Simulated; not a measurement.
**Sb: a two-dimensional strain map**

Aim: for Sb, strain the cell in the xy plane and along z independently.

Program: an electronic-structure code. Level of theory: DFT r2SCAN, scalar-relativistic, plane waves, PAW. These are calculated values, not measurements.

### Step 1. The starting structure

Symmetry: P6_3/mmc, No. 194, hexagonal system. The conventional cell has a = 3.369 Å, b = 3.369 Å, c = 5.330 Å, α = 90.00°, β = 90.00°, γ = 120.00°. Sb (site symmetry -6m2) has 12 Sb at 3.30 to 3.37 Å in its first shell of neighbours.

Coordinates:

```xyz
2
Lattice="3.3690 0.0000 0.0000 -1.6845 2.9176 0.0000 0.0000 0.0000 5.3300" Properties=species:S:1:pos:R:3 pbc="T T T"
Sb    0.0000    1.9451    1.3325
Sb    1.6845    0.9725    3.9975
```

No relaxation comes first: the listed cell is the starting point.

### Step 2. The undisturbed cell

Input file input.yaml:

```yaml
crystal:
  lattice:
    - [3.3690001795, 0.0, 0.0]
    - [-1.6845000898, 2.9176397408, 0.0]
    - [0.0, 0.0, 5.33]
  atoms:
    - { symbol: Sb, position: [0.3333333333, 0.6666666667, 0.25] }
    - { symbol: Sb, position: [0.6666666667, 0.3333333333, 0.75] }
basis:
  ecutwfc: 500
kpoints:
  mp_grid: { grid: [18, 18, 10] }
hamiltonian:
  xc: r2scan
scf:
  occupations: { method: gaussian, width: 0.15 }
output:
  forces: true
  stress: true
  eigenvalues: true
  write_density: true
  write_potential: true
  elf: true
  volumetric_format: npy
```

The run is started by

```sh
$ dft run input.yaml --threads 1 --pin off --max-ram 2560MiB --backend cpu --events-out ev --progress --plain --runs-dir out
```

The log of the run:

```text
Warning: RAYON_NUM_THREADS=1 ignored (pool sized by the plan → 1); use --threads N
Engine: dft, x86_64-unknown-linux-gnu
Pseudopotentials: kind: paw
Pseudopotential: Sb, paw, valence charge 15, recommended cutoff 500 eV (meta_gga), Sb.paw
Functional definition: r2SCAN
  parameter k0 = 0.174
  parameter k1 = 0.065
  parameter a1 = 4.9479
  exchange = r2scan_x(k0 = k0, k1 = k1, a1 = a1)
  correlation = r2scan_c
Crystal: 2 atoms, lattice volume = 52.391 Å³
Basis set: ecut = 500 eV, 1339 PW (Γ), exchange–correlation on 100×100×160 points (64 copies of the dense FFT grid, shifted against one another)
Bands: 19, of which v1, the nominal top of the filled ones, is band 15 counted from 1 (14 counted from 0)
Symmetry: 24 space group operations
Space group: P63/mmc (ITA 194), of the structure as read, at distance tolerance 3.7e-5 Å
k-points: 222 of 3240
Non-local potential: Sb, projectors of the file, l = 0: 2, l = 1: 2, l = 2: 2, l = 3: 2
PAW form: soft (Blöchl's): semilocal exchange-correlation on the pseudo side does not see the compensation charge
PAW frozen core: Sb, regenerated for the run's functional (the file was generated under x = pbe(κ = 0.804, μ = 0.2195149727645171), c = pbe(β = 0.06672455060314922))
PAW one-centre angular grid: Sb, 590 points (default); XC on 160 Gauss nodes
Initial density: superposition of atomic densities (neutral atoms: chi_scale 0, normalization atom), corrected by the library's trained network
Initial wavefunctions: pseudopotential atomic-orbital guess
Functional: x = r2scan, c = r2scan; τ floored in thin density (d = 2e-4 eV/Å³)
SCF iter   1: F=—  HF=-12997.365075 eV  |F-HF|=—  |Δ(HF+E_count)|=         —  Δρ=4.99e-3  dr2=4.80e-3  dr2_τ=4.67e-4  ethr=1.77e-3  ⟨swp⟩=5.5  Hψ=20241  notcnv=0
preconditioner: auto → Kerker (q_TF=auto, 2.486 Å⁻¹)  [metal: Δε(μ)=0.016 eV  Ē_g=9.119 eV  σ=0.150 eV  W_gap=0.06  n_scr=22 (ndim 8)  ℏωp=16.2 eV  f_vac=0.000  D(μ)=1.37/eV (n_scr^D=8)]
SCF iter   2: F=—  HF=-12997.385137 eV  |F-HF|=—  |Δ(HF+E_count)|=   2.01e-2  Δρ=2.54e-3  dr2=1.56e-3  dr2_τ=2.37e-5  ethr=1.60e-5  ⟨swp⟩=2.0  Hψ=9319  notcnv=0  defer=1
SCF iter   3: F=—  HF=-12997.386791 eV  |F-HF|=—  |Δ(HF+E_count)|=   1.65e-3  Δρ=9.27e-4  dr2=2.73e-4  dr2_τ=1.08e-5  ethr=5.22e-6  ⟨swp⟩=2.0  Hψ=5251  notcnv=0  defer=1
SCF iter   4: F=—  HF=-12997.387089 eV  |F-HF|=—  |Δ(HF+E_count)|=   2.98e-4  Δρ=1.96e-4  dr2=1.48e-5  dr2_τ=2.51e-7  ethr=9.11e-7  ⟨swp⟩=2.0  Hψ=5262  notcnv=0  defer=1
SCF iter   5: F=—  HF=-12997.387107 eV  |F-HF|=—  |Δ(HF+E_count)|=   1.79e-5  Δρ=6.14e-5  dr2=1.59e-6  dr2_τ=4.48e-8  ethr=4.95e-8  ⟨swp⟩=2.0  Hψ=5261  notcnv=0  defer=1
SCF iter   6: F=-12997.387109 eV  HF=-12997.387109 eV  |F-HF|=1.73e-8  |Δ(HF+E_count)|=   1.40e-6  Δρ=1.00e-5  dr2=5.28e-8  dr2_τ=7.46e-10  ethr=3.33e-10  ⟨swp⟩=9.1  Hψ=31382  notcnv=0
SCF 1 converged in 6 iterations: F = -12997.387109 eV  dr2 = 5.28e-8
SCF converged after 6 iterations
Free energy (F): -12997.387109 eV
Harris-Foulkes:  -12997.387109 eV  (|F-HF|=1.73e-8)
Internal energy: -12997.371692 eV  (E = F + TS)
E sigma→0 (E₀):  -12997.379400 eV
Entropy (-TS):   -0.015416 eV (-7.708 meV/atom)
Fermi energy:    12.043019 eV
--- Per-component energies (eV) ---
  E_band       = -297.475753
  E_kinetic    = 412.391016
  E_local      = -2824.295867  (includes V_loc(G=0)·N_el)
  E_nonlocal   = 724.558477
  E_hartree    = 1295.911776
  E_xc         = -254.791321
  E_vxc        = -206.233085  (∫ρ·V_xc dr)
  E_paw        = -9201.884096  (= ΣΔE_a)
  E_vpaw       = -1009.866306  (= ΣTr[D̂ρ^β])
  E_aug_tail   = -0.000001  (compensation charges beyond the density's cutoff)
  E_vtau       = 14.158895  (kinetic-family band-sum trace: ∫τ·v_τ [+ j·A + Jᵃ·Aᵃ] dr)
  E_ewald      = -3150.273749
  E_core_change = 1.012074  (= ΣΔE_core)
  E_smearing   = -0.015416  (= −TS)
  E_closure    = -0.000000  (closes the sum)
  Σ components = -12997.387109   (vs F -12997.387109, Δ=0.00e0)
--- Forces (eV/Å), atoms counted from 1 ---
  atom   1  Sb     0.00000000     0.00000000     0.00000000
  atom   2  Sb    -0.00000000    -0.00000000     0.00000000
  max |Σ_I F_I| component: 9.25e-18 eV/Å
--- Stress (GPa, compression-positive) ---
        1.765741       0.000000       0.000000
        0.000000       1.765741       0.000000
        0.000000       0.000000       3.470060
  P = ⅓ Tr σ = 2.3338 GPa (23.338 kbar)
--- Band table (eV; the first three rows and the last of 222) ---
  k-point 0: bands = ["-18.1238", "-18.1196", "-18.1102", "-18.1102", "-18.1066", "-18.1066", "-18.1044", "-18.1044", "-18.0362", "-18.0362", "-1.7354", "2.8098", "5.7949", "15.5701", "15.5701", "17.5216", "17.5216", "18.5230", "20.2055"]
  k-point 1: bands = ["-18.1236", "-18.1196", "-18.1155", "-18.1155", "-18.1055", "-18.1055", "-18.0994", "-18.0994", "-18.0370", "-18.0370", "-1.6786", "2.4579", "6.2591", "15.6147", "15.6147", "17.4796", "17.4796", "17.9496", "20.2469"]
  k-point 2: bands = ["-18.1231", "-18.1201", "-18.1201", "-18.1198", "-18.1083", "-18.1083", "-18.0894", "-18.0894", "-18.0397", "-18.0397", "-1.5084", "1.7423", "7.3103", "15.7460", "15.7460", "16.6174", "17.3513", "17.3513", "20.3713"]
  k-point 221: bands = ["-18.1349", "-18.1349", "-18.0954", "-18.0954", "-18.0677", "-18.0677", "-18.0669", "-18.0669", "-18.0342", "-18.0342", "3.8739", "3.8739", "7.2982", "7.2982", "8.5712", "8.5712", "15.6562", "15.6562", "20.5422"]
```

It took 15 s on 1 thread of Oxide Virtual Turin-like (Zen 5), shared host; peak memory 0.62 GiB.

Density in a lattice plane of the grid's cell (edges 3.37 and 5.33 Å, at 0.333 of the third edge), which holds Sb.

Values in e/Å³, 12 rows by 8 columns:
```
 0.18  0.12  0.13  0.23  0.47  0.78  0.69  0.37
 0.29  0.15  0.18  0.43  1.88  6.53  4.92  1.04
 0.37  0.17  0.21  0.60  4.26 18.05 13.23  1.93
 0.30  0.15  0.18  0.43  1.80  6.09  4.61  1.01
 0.18  0.12  0.13  0.23  0.46  0.75  0.67  0.37
 0.14  0.12  0.13  0.15  0.19  0.23  0.22  0.17
 0.18  0.22  0.21  0.17  0.14  0.12  0.12  0.14
 0.30  0.42  0.39  0.26  0.15  0.11  0.12  0.18
 0.37  0.56  0.52  0.32  0.17  0.12  0.12  0.20
 0.29  0.42  0.39  0.26  0.15  0.11  0.12  0.18
 0.18  0.22  0.21  0.17  0.14  0.12  0.12  0.14
 0.14  0.12  0.12  0.15  0.19  0.22  0.21  0.17
```
Columns run along the first of these edges and rows up along the second, over one cell in 8 and 12 even steps from the bottom left corner. Atoms in the plane (fractional): Sb at (0.67, 0.75).

ELF in the same plane.

Ten even steps from ' ' (0.00) to '@' (0.45):
```
##++====++**%%@@@@@@%%%%@@@@@@@@
@@##++==**%%@@@@%%####**##%%%%@@
@@%%****%%@@@@%%**==::::--++##%%
@@@@####%%@@%%##--..      ::**%%
@@@@%%##@@@@%%**::        ..++%%
@@@@####@@@@%%##--..      ::**%%
@@%%****%%@@@@%%**==::::--++##%%
@@##++==**%%@@@@%%########%%%%@@
##++====++**%%@@@@@@%%%%@@@@@@@@
**++++++++****##%%@@@@@@@@%%%%##
##%%%%%%%%####******************
@@@@@@@@@@@@%%##++========++**%%
@@@@@@@@@@@@@@%%**==----==++##@@
@@@@%%%%%%@@@@@@##++----==**%%@@
@@%%%%%%%%@@@@@@##++----==**@@@@
@@@@%%%%%%@@@@@@##++----==**%%@@
@@@@@@@@@@@@@@%%**==----==++%%@@
@@@@@@@@@@@@%%##++========++**%%
##%%%%%%%%####******************
**++++++++++**##%%@@@@@@@@@@%%**
```
Columns run along the first of these edges and rows up along the second, over one cell in 16 and 20 even steps from the bottom left corner. Atoms in the plane (fractional): Sb at (0.67, 0.75).

Both are smooth fields of the valence electrons: close to the nuclei they are not physical.

Maxima of ELF outside the ion cores: 0.48 beside Sb, off the lines to its neighbours, 1.3 Å from Sb; 0.45 on the Sb–Sb line, 1.3 Å from Sb.

Reference values: F = -12997.3871 eV; pressure 2.33 GPa; largest force 0.000 eV/Å; gap on the mesh none (metal).

### Step 3. The scan: a two-dimensional strain map

The cell is strained by p along both x and y and by q along z, with fractional coordinates fixed.

### Step 4. At p = -0.080, q = -0.080

Edit input.yaml of step 2 so:

```diff
@@ -2,5 +2,5 @@
   lattice:
-    - [3.3690001795, 0.0, 0.0]
-    - [-1.6845000898, 2.9176397408, 0.0]
-    - [0.0, 0.0, 5.33]
+    - [3.0994801651, 0.0, 0.0]
+    - [-1.5497400826, 2.6842285615, 0.0]
+    - [0.0, 0.0, 4.9036]
   atoms:
@@ -20,5 +20 @@
   eigenvalues: true
-  write_density: true
-  write_potential: true
-  elf: true
-  volumetric_format: npy
```

The run is started by

```sh
$ dft run input.yaml --threads 1 --pin off --max-ram 2560MiB --backend cpu --events-out ev --progress --plain --runs-dir out
```

The log of the run, cut to the lines that bear on the results:

```text
Warning: RAYON_NUM_THREADS=1 ignored (pool sized by the plan → 1); use --threads N
[...]
[... 3 set-up lines as earlier in the session ...]
[...]
Crystal: 2 atoms, lattice volume = 40.797 Å³
Basis set: ecut = 500 eV, 1085 PW (Γ), exchange–correlation on 96×96×144 points (64 copies of the dense FFT grid, shifted against one another)
[...]
--- Stress (GPa, compression-positive) ---
       32.920871       0.000000       0.000000
        0.000000      32.920871       0.000000
        0.000000       0.000000      33.967431
  P = ⅓ Tr σ = 33.2697 GPa (332.697 kbar)
--- Band table (eV; the first three rows and the last of 222) ---
  k-point 0: bands = ["-13.7159", "-13.7041", "-13.6816", "-13.6816", "-13.6652", "-13.6652", "-13.6610", "-13.6610", "-13.5037", "-13.5037", "0.5068", "6.8678", "8.5907", "21.5289", "21.5289", "24.0255", "24.0255", "25.8101", "26.0596"]
[...]
```

It took 7.8 s on 1 thread of Oxide Virtual Turin-like (Zen 5), shared host; peak memory 0.57 GiB.

### Step 5. p = -0.080, q = 0.000

Edit input.yaml of step 4 so:

```diff
@@ -4,3 +4,3 @@
     - [-1.5497400826, 2.6842285615, 0.0]
-    - [0.0, 0.0, 4.9036]
+    - [0.0, 0.0, 5.33]
   atoms:
```

The run is started by

```sh
$ dft run input.yaml --threads 1 --pin off --max-ram 2560MiB --backend cpu --events-out ev --progress --plain --runs-dir out
```

The log of the run, cut to the lines that bear on the results:

```text
[...]
SCF converged after 7 iterations
Free energy (F): -12996.878255 eV
[...]
E sigma→0 (E₀):  -12996.872673 eV
Entropy (-TS):   -0.011164 eV (-5.582 meV/atom)
Fermi energy:    15.196793 eV
[...]
--- Forces (eV/Å), atoms counted from 1 ---
  atom   1  Sb     0.00000000     0.00000000     0.00000000
  atom   2  Sb    -0.00000000     0.00000000     0.00000000
[...]
--- Stress (GPa, compression-positive) ---
       22.489526       0.000000       0.000000
        0.000000      22.489526       0.000000
        0.000000       0.000000      15.304842
  P = ⅓ Tr σ = 20.0946 GPa (200.946 kbar)
--- Band table (eV; the first three rows and the last of 222) ---
  k-point 0: bands = ["-15.2884", "-15.2672", "-15.2663", "-15.2663", "-15.2577", "-15.2577", "-15.1947", "-15.1947", "-15.1135", "-15.1135", "-0.2937", "4.3635", "7.3958", "20.6613", "20.6613", "21.2690", "22.6474", "22.6474", "24.9447"]
[...]
```

Run time: 13 s. Hardware: 1 thread of Oxide Virtual Turin-like (Zen 5), shared host; peak memory 0.58 GiB.

### Step 6. At p = -0.080, q = 0.080

Edit input.yaml of step 5 so:

```diff
@@ -4,3 +4,3 @@
     - [-1.5497400826, 2.6842285615, 0.0]
-    - [0.0, 0.0, 5.33]
+    - [0.0, 0.0, 5.7564]
   atoms:
@@ -20 +20,5 @@
   eigenvalues: true
+  write_density: true
+  write_potential: true
+  elf: true
+  volumetric_format: npy
```

The run is started by

```sh
$ dft run input.yaml --threads 1 --pin off --max-ram 2560MiB --backend cpu --events-out ev --progress --plain --runs-dir out
```

The log of the run, cut to the lines that bear on the results:

```text
Warning: RAYON_NUM_THREADS=1 ignored (pool sized by the plan → 1); use --threads N
[...]
[... 3 set-up lines as earlier in the session ...]
[...]
Crystal: 2 atoms, lattice volume = 47.892 Å³
Basis set: ecut = 500 eV, 1221 PW (Γ), exchange–correlation on 96×96×180 points (64 copies of the dense FFT grid, shifted against one another)
[...]
--- Stress (GPa, compression-positive) ---
       15.375051       0.000000       0.000000
        0.000000      15.375051       0.000000
        0.000000       0.000000       6.151098
  P = ⅓ Tr σ = 12.3004 GPa (123.004 kbar)
--- Band table (eV; the first three rows and the last of 222) ---
  k-point 0: bands = ["-16.6618", "-16.6470", "-16.6470", "-16.6427", "-16.6427", "-16.6344", "-16.5482", "-16.5482", "-16.5072", "-16.5072", "-1.0335", "2.3311", "6.4825", "17.5639", "19.8276", "19.8276", "21.3358", "21.3358", "22.1530"]
[...]
```

Run time: 12 s. Hardware: 1 thread of Oxide Virtual Turin-like (Zen 5), shared host; peak memory 0.61 GiB.

Density in a lattice plane of the grid's cell (edges 3.10 and 5.76 Å, at 0.333 of the third edge), which holds Sb.

Ten even steps from '0' (0.11 e/Å³) to '9' (20.12 e/Å³):
```
000000000000
000000000000
000000011100
000000146410
000000279720
000000146410
000000011100
000000000000
000000000000
000000000000
000000000000
000000000000
000000000000
000000000000
000000000000
000000000000
000000000000
000000000000
000000000000
000000000000
```
Columns run along the first of these edges and rows up along the second, over one cell in 12 and 20 even steps from the bottom left corner. Atoms in the plane (fractional): Sb at (0.67, 0.75).

ELF in the same plane.

Ten even steps from ' ' (0.00) to '@' (0.46):
```
**==--==**%%@@@@@@@@@@%%
@@**++**%%@@%%######%%@@
@@%%##%%@@%%**==----**%%
%%@@%%@@%%**--      --**
%%@@@@@@%%**..      ::**
%%@@%%@@%%**--      --**
@@%%##%%@@%%**--::--**%%
@@**++**%%@@%%######%%@@
**==--==**@@@@@@@@@@@@@@
++======++**##%%%%%%##**
**##%%##**++++++++++++++
@@@@@@@@%%##++======++##
@@%%%%%%@@%%##++==++##%%
%%%%##%%%%%%%%**++**%%@@
%%######%%%%%%**++**%%%%
%%%%##%%%%%%%%**++**%%@@
@@%%%%%%@@%%##++==++##%%
@@@@@@@@%%##++======++##
**######**++++++++++++++
++======++**##%%@@%%##**
```
Columns run along the first of these edges and rows up along the second, over one cell in 12 and 20 even steps from the bottom left corner. Atoms in the plane (fractional): Sb at (0.67, 0.75).

Both are smooth fields of the valence electrons: close to the nuclei they are not physical.

Maxima of ELF outside the ion cores: 0.47 beside Sb, off the lines to its neighbours, 1.3 Å from Sb.

(Continued in part 2 of 4.)
